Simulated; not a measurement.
# SiGe(100) (F-43m bulk, slab 7 Å thick) with one adsorbed N2 in a 2 × 2 cell: what a tunnelling microscope would see, part 2 of 4

Aim: relax SiGe(100) (F-43m bulk, slab 7 Å thick) with one adsorbed N2 in a 2 × 2 cell, then simulate its STM images at several biases, and see how charge moves on adsorption.

DFT PBE+D3(BJ), scalar-relativistic, plane waves, PAW. The steps go on from the part before.

## Step 3: Densities by energy window

The windows are in eV from the zero of bias; a denser mesh resolves them.

input.yaml

```yaml
crystal:
  lattice:
    - [7.83887874, 0.0, 0.0]
    - [0.0, 7.83887874, 0.0]
    - [0.0, 0.0, 25.7686555247]
  atoms:
    - { symbol: Ge, position: [0.0, 0.25, 0.3298581097] }
    - { symbol: Ge, position: [0.0, 0.75, 0.3298581097] }
    - { symbol: Ge, position: [0.5, 0.25, 0.3298581097] }
    - { symbol: Ge, position: [0.5, 0.75, 0.3298581097] }
    - { symbol: Si, position: [0.25, 0.25, 0.38363395] }
    - { symbol: Si, position: [0.25, 0.75, 0.38363395] }
    - { symbol: Si, position: [0.75, 0.25, 0.38363395] }
    - { symbol: Si, position: [0.75, 0.75, 0.38363395] }
    - { symbol: Ge, position: [0.25, 0.0, 0.4374097903] }
    - { symbol: Ge, position: [0.25, 0.5, 0.4374097903] }
    - { symbol: Ge, position: [0.75, 0.0, 0.4374097903] }
    - { symbol: Ge, position: [0.75, 0.5, 0.4374097903] }
    - { symbol: Si, position: [0.0, 0.0007591144, 0.4912297859] }
    - { symbol: Si, position: [0.0, 0.4992408856, 0.4912297859] }
    - { symbol: Si, position: [0.5, 0.0002397327, 0.4913995563] }
    - { symbol: Si, position: [0.5, 0.4997602673, 0.4913995563] }
    - { symbol: Ge, position: [0.0, 0.25, 0.5459985261] }
    - { symbol: Ge, position: [0.0, 0.75, 0.5450966198] }
    - { symbol: Ge, position: [0.5, 0.25, 0.545926974] }
    - { symbol: Ge, position: [0.5, 0.75, 0.5459454648] }
    - { symbol: Si, position: [0.2501082826, 0.25, 0.5997987275] }
    - { symbol: Si, position: [0.2492104587, 0.75, 0.5990767784] }
    - { symbol: Si, position: [0.7498917174, 0.25, 0.5997987275] }
    - { symbol: Si, position: [0.7507895413, 0.75, 0.5990767784] }
    - { symbol: "N", position: [0.5, 0.75, 0.7060434275] }
    - { symbol: "N", position: [0.5, 0.75, 0.7488481037] }
basis:
  ecutwfc: 420.0
  fft_grid_basis: typed
kpoints:
  mp_grid: { grid: [8, 8, 1] }
hamiltonian:
  xc: pbe
  dispersion: d3bj
  pseudopotentials: { kind: paw }
scf:
  occupations: { method: gaussian, width: 0.1 }
output:
  forces: true
  eigenvalues: true
  band_densities:
    - { e_range: [-2.0, -1.0] }
    - { e_range: [-1.0, -0.5] }
    - { e_range: [-0.5, -0.25] }
    - { e_range: [-0.25, 0.0] }
    - { e_range: [0.0, 0.25] }
    - { e_range: [0.25, 0.5] }
    - { e_range: [0.5, 1.0] }
    - { e_range: [1.0, 1.5] }
  band_residual_tolerance: 1.0e-05
  write_potential: true
  elf: true
  write_density: true
  volumetric_format: npy
efield:
  axis: 3
  dipole_correction: true
  ramp_width: 0.04
checkpoint:
  read: start.run
  write: ck
  compress: false
  write_wavefunctions: false
  write_every: 100000
```

Command:

```sh
dft run input.yaml --threads 4 --pin off --max-ram 8847MiB --backend cpu --events-out ev --progress --plain --runs-dir out
```

The program printed:

```text
Warning: RAYON_NUM_THREADS=4 ignored (pool sized by the plan → 4); use --threads N
Engine: dft, aarch64-unknown-linux-gnu
Pseudopotentials: kind: paw
Pseudopotential: Ge, paw, valence charge 14, recommended cutoff 420 eV (normal), Ge.paw
Pseudopotential: Si, paw, valence charge 4, recommended cutoff 420 eV (normal), Si.paw
Pseudopotential: N, paw, valence charge 5, recommended cutoff 420 eV (normal), N.paw
Functional definition: PBE
  parameter kappa = 0.804
  parameter beta = 0.06672455060314922
  exchange = pbe_x(kappa = kappa, mu = beta*pi^2/3)
  correlation = pbe_c(beta = beta)
Crystal: 26 atoms, lattice volume = 1583.433 Å³
Basis set: ecut = 420 eV, 30959 PW (Γ), exchange–correlation on 108×108×360 points (8 copies of the dense FFT grid, shifted against one another)
Bands: 139, of which v1, the nominal top of the filled ones, is band 113 counted from 1 (112 counted from 0)
Symmetry: 4 space group operations
Space group: Pmm2 (ITA 25), of the structure as read, at distance tolerance 1.2e-4 Å
k-points: 25 of 64
Non-local potential: Ge, projectors of the file, l = 0: 2, l = 1: 2, l = 2: 3, l = 3: 1
Non-local potential: Si, projectors of the file, l = 0: 2, l = 1: 2, l = 2: 2
Non-local potential: N, projectors of the file, l = 0: 2, l = 1: 2, l = 2: 1
PAW form: soft (Blöchl's): semilocal exchange-correlation on the pseudo side does not see the compensation charge
PAW one-centre angular grid: Ge, 590 points (default); XC on 64 Gauss nodes
PAW one-centre angular grid: Si, 110 points (default); XC on 64 Gauss nodes
PAW one-centre angular grid: N, 110 points (default); XC on 64 Gauss nodes
Initial density: read from a saved state, or passed on in memory by an earlier SCF of this step, an earlier step, the calling program or the single point that the run made first
Stability of the state it starts from, as read at its close in the unpolarized treatment: not read negative (Ritz values of 1 − χ₀K, real part plus size of imaginary part, from 1.0 to 1.1, by its mixing steps under the symmetry group of the SCF that read it)
Initial wavefunctions: pseudopotential atomic-orbital guess
Functional: x = pbe(κ = 0.804, μ = 0.2195149727645171), c = pbe(β = 0.06672455060314922)
iter 1 solved again at ethr=2.37e-6 eV; its pass at ethr=3.10e-3 eV (dr2=5.35e-3 eV) is discarded
SCF iter   1: F=—  HF=-59929.564785 eV  |F-HF|=—  |Δ(HF+E_count)|=         —  Δρ=2.95e-4  dr2=3.97e-3  ethr=2.37e-6  p=-0.040 e·Å  D=-4.60e-3 V/Å  ΔV_dip=0.12 eV  dr2_dipole=1.73e-4  V_vac-E_F(+/−)=5.20/5.09 eV  ⟨swp⟩=3.4  Hψ=22859  notcnv=0
efield: sawtooth ramp at fractional position 0.9800 (handed on by an earlier solve), width 0.0400; the density the first Hamiltonian is built on has a dipole p = -0.040 e·Å; the dipole correction subtracts the counter field D = -4.60e-3 V/Å, which shifts the + side's vacuum level by +0.12 eV against the − side's; the planar-averaged density in the ramp window peaks in size at 2.7e-6 e/Å³
preconditioner: auto → LDOS  [metal: Δε(μ)=0.008 eV  Ē_g=7.320 eV  σ=0.100 eV  W_gap=0.05  n_scr=220 (ndim 8)  ℏωp=9.5 eV  f_vac=0.576  D(μ)=17.10/eV (n_scr^D=74)  β→1.0]
SCF iter   2: F=—  HF=-59929.563874 eV  |F-HF|=—  |Δ(HF+E_count)|=   9.11e-4  Δρ=1.41e-4  dr2=3.42e-4  ethr=1.75e-6  p=-0.039 e·Å  D=-4.43e-3 V/Å  ΔV_dip=0.11 eV  dr2_dipole=2.08e-6  V_vac-E_F(+/−)=5.22/5.11 eV  ⟨swp⟩=2.0  Hψ=4569  notcnv=0
SCF iter   3: F=—  HF=-59929.563957 eV  |F-HF|=—  |Δ(HF+E_count)|=   8.24e-5  Δρ=4.18e-5  dr2=9.85e-5  ethr=1.51e-7  p=-0.038 e·Å  D=-4.35e-3 V/Å  ΔV_dip=0.11 eV  dr2_dipole=5.30e-10  V_vac-E_F(+/−)=5.22/5.11 eV  ⟨swp⟩=2.0  Hψ=5741  notcnv=0
SCF iter   4: F=—  HF=-59929.564014 eV  |F-HF|=—  |Δ(HF+E_count)|=   5.73e-5  Δρ=2.83e-5  dr2=2.25e-5  ethr=4.36e-8  p=-0.038 e·Å  D=-4.34e-3 V/Å  ΔV_dip=0.11 eV  dr2_dipole=5.19e-7  V_vac-E_F(+/−)=5.23/5.11 eV  ⟨swp⟩=2.0  Hψ=5414  notcnv=0
SCF iter   5: F=—  HF=-59929.564013 eV  |F-HF|=—  |Δ(HF+E_count)|=   6.01e-7  Δρ=3.25e-5  dr2=1.95e-5  ethr=9.95e-9  p=-0.037 e·Å  D=-4.27e-3 V/Å  ΔV_dip=0.11 eV  dr2_dipole=3.95e-7  V_vac-E_F(+/−)=5.23/5.12 eV  ⟨swp⟩=2.0  Hψ=5501  notcnv=0
SCF iter   6: F=—  HF=-59929.564010 eV  |F-HF|=—  |Δ(HF+E_count)|=   3.11e-6  Δρ=4.24e-6  dr2=8.19e-7  ethr=8.64e-9  p=-0.038 e·Å  D=-4.29e-3 V/Å  ΔV_dip=0.11 eV  dr2_dipole=1.18e-7  V_vac-E_F(+/−)=5.23/5.12 eV  ⟨swp⟩=2.0  Hψ=4121  notcnv=0
SCF iter   7: F=—  HF=-59929.564010 eV  |F-HF|=—  |Δ(HF+E_count)|=   3.49e-8  Δρ=1.83e-6  dr2=1.34e-7  ethr=3.63e-10  p=-0.038 e·Å  D=-4.29e-3 V/Å  ΔV_dip=0.11 eV  dr2_dipole=1.53e-8  V_vac-E_F(+/−)=5.23/5.12 eV  ⟨swp⟩=2.0  Hψ=5784  notcnv=0
SCF iter   8: F=-59929.564010 eV  HF=-59929.564010 eV  |F-HF|=1.00e-8  |Δ(HF+E_count)|=   1.04e-7  Δρ=5.13e-7  dr2=9.51e-9  ethr=4.42e-11  p=-0.038 e·Å  D=-4.29e-3 V/Å  ΔV_dip=0.11 eV  dr2_dipole=7.64e-10  V_vac-E_F(+/−)=5.23/5.12 eV  ⟨swp⟩=20.0  Hψ=28033  notcnv=0
SCF 1 converged in 8 iterations: F = -59929.564010 eV  dr2 = 9.51e-9
WARN: The output density's exchange-correlation potential varies sharply where the density is thin. Do not read a vacuum level from v_tot or v_xc, or from such a field of the output density. On a cell that repeats whose density bears no net charge and no dipole along the vacuum's axis use v_es (v_loc + v_h of the components); under efield.dipole_correction with no amplitude use v_es + v_field, which holds any external_charges[].barrier, or the levels of the report's work_function block, which leave it out; under a non-zero efield.amplitude the vacuum is tilted and has no level; on a cell that repeats and bears such a dipole with no correction it is tilted too, and efield.dipole_correction with no amplitude gives each side of its ramp a level where efield: is served; in a cell that repeats whose density bears a net charge (total_charge, or a fill off its count) it is curved and has none; of a slab under crystal.periodic whose density bears no net charge use v_es, which has a level on each side, short of where the two are joined; of another it falls or rises all the way out and has none; of a slab beside external_charges read slab_vacuum_level instead, which it has where they leave it neutral. The grid or the basis barely resolves most such structure, and the values can differ between equally converged runs; as a rule a tighter scf.convergence.dr2_threshold does not remove it. Where the density itself ripples (under the LDA too) a higher basis.ecutwfc lessens it. The files hold the spikes' plane waves up to the density's cutoff. Files: v_tot_of_output_density and the like, and their columns of v_z.tsv (output.write_potential); v_xc_of_output_density and the like, and their columns of v_comp_z.tsv (output.write_potential_components). Measured: with its Gaussian average of σ = 0.25 Å subtracted twice, the exchange-correlation potential is over 0.1 eV at 822 of the grid points where the equally averaged density (valence and model cores) is under 1e-3 e/Å³, and 0.589 eV at the most among them, at an averaged density of 8.2e-4 e/Å³. The input density's (outcome.potential() and, of a run that writes arrays, v_tot and v_xc) is over 0.1 eV, so measured, at 814 points of its own thin density, 0.590 eV at the most. See output.write_potential in the manual, Limitations
SCF converged after 8 iterations
Free energy (F): -59929.564010 eV
Harris-Foulkes:  -59929.564010 eV  (|F-HF|=1.00e-8)
Internal energy: -59929.478760 eV  (E = F + TS)
E sigma→0 (E₀):  -59929.521385 eV
Entropy (-TS):   -0.085250 eV (-3.279 meV/atom)
Fermi energy:    -1.046991 eV
Dipole field:    D = -0.004300 V/Å  (p = -0.037629 e·Å, saw-weighted, corrected)
Work function:   Φ+ = 5.2281 eV   Φ− = 5.1173 eV
Levels:          The Fermi level and band energies are counted from a zero that moves with the ramp; work functions are not
--- Per-component energies (eV) ---
  E_band       = -3659.707403
  E_kinetic    = 2040.929709
  E_local      = -166466.373751  (includes V_loc(G=0)·N_el)
  E_nonlocal   = 5420.230761
  E_hartree    = 80300.946917
  E_xc         = -1668.166561
  E_vxc        = -1458.610040  (∫ρ·V_xc dr)
  E_paw        = -30629.518510  (= ΣΔE_a)
  E_vpaw       = -3796.847702  (= ΣTr[D̂ρ^β])
  E_aug_tail   = 0.003711  (compensation charges beyond the density's cutoff)
  E_efield     = 0.000081  (sawtooth field / dipole correction)
  E_vefield    = -0.953560  (∫n·V_field dr)
  E_ewald      = 51078.557216
  E_disp       = -6.088332  (pairwise vdW)
  E_smearing   = -0.085250  (= −TS)
  E_closure    = -0.000000  (closes the sum)
  Σ components = -59929.564010   (vs F -59929.564010, Δ=0.00e0)
--- Forces (eV/Å), atoms counted from 1 ---
  atom   1  Ge     0.00000000     0.00000000    -0.18081739
  atom   2  Ge     0.00000000     0.00000000    -0.17045981
  atom   3  Ge     0.00000000     0.00000000    -0.18081095
  atom   4  Ge     0.00000000     0.00000000    -0.16696210
  atom   5  Si    -0.00603029     0.00000000     0.01259237
  atom   6  Si    -0.00918899     0.00000000     0.00969335
  atom   7  Si     0.00603029     0.00000000     0.01259237
  atom   8  Si     0.00918899     0.00000000     0.00969335
  atom   9  Ge     0.01287921     0.00066922     0.16924158
  atom  10  Ge     0.01287921    -0.00066922     0.16924158
  atom  11  Ge    -0.01287921     0.00066922     0.16924158
  atom  12  Ge    -0.01287921    -0.00066922     0.16924158
  atom  13  Si     0.00000000     0.00639406    -0.03818241
  atom  14  Si     0.00000000    -0.00639406    -0.03818241
  atom  15  Si     0.00000000     0.00785607    -0.03743319
  atom  16  Si     0.00000000    -0.00785607    -0.03743319
  atom  17  Ge     0.00000000     0.00000000    -0.00491682
  atom  18  Ge     0.00000000     0.00000000    -0.00203390
  atom  19  Ge     0.00000000     0.00000000    -0.00467905
  atom  20  Ge     0.00000000     0.00000000     0.00476884
  atom  21  Si    -0.00248525     0.00000000     0.03861872
  atom  22  Si    -0.00291117     0.00000000     0.02640280
  atom  23  Si     0.00248525     0.00000000     0.03861872
  atom  24  Si     0.00291117     0.00000000     0.02640280
  atom  25  N      0.00000000     0.00000000    -0.00764737
  atom  26  N      0.00000000     0.00000000     0.01320393
  max |Σ_I F_I| component: 5.02e-6 eV/Å
--- Band table (eV; the first three rows and the last of 25) ---
  k-point 0: bands = ["-25.1902", "-25.1900", "-25.1877", "-25.1876", "-25.1864", "-25.1861", "-25.1838", "-25.1836", "-25.1790", "-25.1748", "-25.1732", "-25.1708", "-25.1666", "-25.1664", "-25.1650", "-25.1633", "-25.1469", "-25.1444", "-25.1444", "-25.1422", "-25.0879", "-25.0835", "-25.0820", "-25.0769", "-25.0485", "-25.0458", "-25.0449", "-25.0408", "-25.0361", "-25.0338", "-25.0325", "-25.0318", "-25.0288", "-25.0196", "-25.0138", "-25.0019", "-25.0007", "-25.0001", "-25.0000", "-24.9895", "-24.9823", "-24.9810", "-24.9738", "-24.9680", "-24.9641", "-24.9630", "-24.9605", "-24.9601", "-24.9578", "-24.9574", "-24.9540", "-24.9471", "-24.9430", "-24.9428", "-24.9402", "-24.9345", "-24.9333", "-24.9312", "-24.9268", "-24.9245", "-24.0708", "-12.7093", "-11.5522", "-11.0930", "-11.0437", "-10.9963", "-10.7984", "-10.5248", "-9.8680", "-9.5120", "-9.4910", "-9.3326", "-9.0138", "-8.6033", "-8.4614", "-8.4432", "-8.2798", "-7.6515", "-7.5129", "-7.4909", "-7.4798", "-7.4406", "-7.2311", "-7.0857", "-6.7686", "-6.2623", "-5.6644", "-4.8909", "-4.2181", "-4.1795", "-4.1678", "-3.9615", "-3.9570", "-3.6169", "-3.5600", "-3.3057", "-3.2655", "-2.2977", "-2.1972", "-2.1175", "-2.0943", "-2.0647", "-2.0460", "-2.0327", "-1.8734", "-1.8567", "-1.7816", "-1.7702", "-1.7495", "-1.7154", "-1.7090", "-1.5631", "-1.5085", "-1.1884", "-0.6570", "-0.5477", "-0.4790", "0.2635", "0.4569", "0.6587", "1.1585", "1.1731", "1.3324", "1.3522", "1.4744", "1.4882", "1.4897", "1.5303", "1.5818", "1.6410", "1.6892", "1.7376", "1.7621", "1.8040", "2.0004", "2.0807", "2.1510", "2.8464", "2.9245"]
  k-point 1: bands = ["-25.1900", "-25.1898", "-25.1877", "-25.1876", "-25.1865", "-25.1863", "-25.1838", "-25.1836", "-25.1787", "-25.1744", "-25.1733", "-25.1707", "-25.1669", "-25.1666", "-25.1650", "-25.1635", "-25.1468", "-25.1445", "-25.1443", "-25.1423", "-25.0877", "-25.0833", "-25.0822", "-25.0771", "-25.0485", "-25.0459", "-25.0448", "-25.0408", "-25.0361", "-25.0338", "-25.0325", "-25.0318", "-25.0288", "-25.0195", "-25.0138", "-25.0019", "-25.0007", "-25.0000", "-25.0000", "-24.9895", "-24.9823", "-24.9810", "-24.9739", "-24.9680", "-24.9641", "-24.9630", "-24.9605", "-24.9601", "-24.9577", "-24.9574", "-24.9540", "-24.9471", "-24.9430", "-24.9428", "-24.9402", "-24.9345", "-24.9333", "-24.9312", "-24.9269", "-24.9245", "-24.0708", "-12.6778", "-11.5257", "-11.3209", "-11.0111", "-10.9633", "-10.6973", "-10.4666", "-9.8652", "-9.6464", "-9.5523", "-9.4883", "-8.9962", "-8.5010", "-8.3790", "-8.2726", "-8.2601", "-7.6760", "-7.5127", "-7.4940", "-7.4624", "-7.3966", "-7.2349", "-7.0906", "-6.7315", "-6.2578", "-5.6377", "-4.9593", "-4.2843", "-4.2488", "-4.1281", "-3.8492", "-3.8387", "-3.6079", "-3.5538", "-3.3932", "-3.2802", "-2.7076", "-2.3463", "-2.3277", "-2.2828", "-2.2588", "-1.9476", "-1.9289", "-1.8096", "-1.8021", "-1.7802", "-1.7613", "-1.7089", "-1.6951", "-1.6649", "-1.4647", "-1.4173", "-1.1920", "-0.6063", "-0.5624", "-0.5253", "0.3915", "0.4975", "0.7384", "1.1094", "1.1992", "1.3784", "1.4333", "1.4486", "1.4769", "1.4841", "1.5183", "1.5264", "1.5754", "1.6947", "1.7904", "1.8569", "1.8729", "2.0847", "2.1517", "2.2346", "2.8668", "3.0129"]
  k-point 2: bands = ["-25.1897", "-25.1894", "-25.1876", "-25.1876", "-25.1870", "-25.1867", "-25.1838", "-25.1836", "-25.1778", "-25.1737", "-25.1734", "-25.1705", "-25.1676", "-25.1673", "-25.1650", "-25.1640", "-25.1465", "-25.1448", "-25.1441", "-25.1425", "-25.0871", "-25.0831", "-25.0826", "-25.0776", "-25.0484", "-25.0459", "-25.0448", "-25.0408", "-25.0360", "-25.0339", "-25.0324", "-25.0318", "-25.0289", "-25.0195", "-25.0136", "-25.0018", "-25.0008", "-25.0000", "-24.9998", "-24.9895", "-24.9823", "-24.9812", "-24.9740", "-24.9680", "-24.9641", "-24.9630", "-24.9605", "-24.9602", "-24.9577", "-24.9574", "-24.9540", "-24.9471", "-24.9430", "-24.9428", "-24.9402", "-24.9345", "-24.9333", "-24.9312", "-24.9269", "-24.9245", "-24.0708", "-12.5839", "-11.6476", "-11.4468", "-10.9137", "-10.8647", "-10.7955", "-10.2348", "-9.9501", "-9.8751", "-9.8594", "-9.5043", "-8.9449", "-8.5630", "-8.2033", "-8.0204", "-7.9465", "-7.7355", "-7.5128", "-7.4989", "-7.4138", "-7.3081", "-7.2539", "-7.1134", "-6.6117", "-6.2426", "-5.5158", "-5.1876", "-4.3293", "-4.3064", "-4.0053", "-3.6780", "-3.6534", "-3.6189", "-3.5896", "-3.5501", "-3.3892", "-3.2047", "-2.8758", "-2.8757", "-2.4898", "-2.2305", "-1.9984", "-1.8636", "-1.8274", "-1.8026", "-1.7051", "-1.6708", "-1.6567", "-1.5628", "-1.5318", "-1.2171", "-1.2056", "-1.1691", "-0.8740", "-0.6957", "-0.2407", "0.3747", "0.5792", "0.6615", "0.7572", "0.8005", "1.2744", "1.3333", "1.3999", "1.5274", "1.5677", "1.6252", "1.8459", "1.9394", "1.9527", "2.0216", "2.0599", "2.0758", "2.2083", "2.2160", "2.6374", "2.7278", "2.7816"]
  k-point 24: bands = ["-25.1883", "-25.1883", "-25.1883", "-25.1883", "-25.1858", "-25.1858", "-25.1857", "-25.1857", "-25.1715", "-25.1715", "-25.1713", "-25.1713", "-25.1683", "-25.1683", "-25.1682", "-25.1682", "-25.1445", "-25.1445", "-25.1445", "-25.1445", "-25.0853", "-25.0836", "-25.0825", "-25.0788", "-25.0482", "-25.0461", "-25.0447", "-25.0409", "-25.0354", "-25.0339", "-25.0327", "-25.0318", "-25.0292", "-25.0194", "-25.0134", "-25.0019", "-25.0008", "-24.9998", "-24.9995", "-24.9899", "-24.9822", "-24.9815", "-24.9721", "-24.9664", "-24.9658", "-24.9623", "-24.9622", "-24.9600", "-24.9582", "-24.9576", "-24.9546", "-24.9472", "-24.9407", "-24.9384", "-24.9383", "-24.9380", "-24.9366", "-24.9330", "-24.9259", "-24.9256", "-24.0708", "-11.7228", "-11.7153", "-11.7110", "-11.7082", "-10.7228", "-10.7180", "-10.7008", "-10.6981", "-9.5427", "-9.3953", "-9.3907", "-9.3903", "-9.3683", "-7.7264", "-7.7087", "-7.7028", "-7.7019", "-7.5125", "-7.5053", "-6.4109", "-6.3564", "-6.3431", "-6.3410", "-6.1826", "-5.2160", "-5.2143", "-5.2140", "-5.2115", "-4.4610", "-4.4593", "-4.4546", "-4.4507", "-4.2895", "-4.2889", "-4.2837", "-4.2774", "-3.3231", "-3.3128", "-3.3121", "-3.2991", "-2.7370", "-2.7366", "-2.7341", "-2.7155", "-1.5731", "-1.5516", "-1.5515", "-1.5203", "-1.1317", "-1.1140", "-1.1138", "-1.0879", "-0.5104", "-0.5098", "-0.4987", "-0.4968", "-0.1707", "-0.1676", "-0.1627", "-0.1469", "1.9573", "2.0149", "2.0815", "2.0831", "2.1099", "2.1661", "2.6959", "2.6982", "2.6987", "2.7518", "3.1421", "3.1455", "3.1838", "3.1981", "3.3662", "3.3772", "3.3944", "3.4432"]
--- Band densities, each state counted as filled ---
  window                                       electrons  max residual (eV)  cut levels
  e_range: [-2, -1]                            10.156250             3.2e-9           0
  e_range: [-1, -0.5]                           8.718750             3.3e-9           0
  e_range: [-0.5, -0.25]                        4.593750             3.3e-9           0
  e_range: [-0.25, 0]                           4.437500             5.1e-9           0
  e_range: [0, 0.25]                            3.437500             3.0e-6           0
  e_range: [0.25, 0.5]                          2.437500             3.5e-6           0
  e_range: [0.5, 1]                             2.781250             3.4e-6           0
  e_range: [1, 1.5]                             2.968750             3.5e-6           0
```

It took 6.7 min on 4 threads of Arm Neoverse V1, shared host; peak memory 6.2 GiB.

Read from this run: work function 5.23 eV (top face), 5.12 eV (bottom face); dipole along +c -0.038 e·Å per cell.

band_densities.tsv:

```
# window	n_electrons	max_residual_ev	n_cut_levels
# fermi_ev = -1.046991
# range_zeros_ev = -1.046991
# range_zeros_ev: from where a range's energies are measured, in spin up and in spin down where the run solves two channels
e_range_-2_-1	10.156250	3.226e-9	0
e_range_-1_-0.5	8.718750	3.255e-9	0
e_range_-0.5_-0.25	4.593750	3.325e-9	0
e_range_-0.25_0	4.437500	5.052e-9	0
e_range_0_0.25	3.437500	3.031e-6	0
e_range_0.25_0.5	2.437500	3.524e-6	0
e_range_0.5_1	2.781250	3.446e-6	0
e_range_1_1.5	2.968750	3.480e-6	0
```

[end of part 2 of 4]
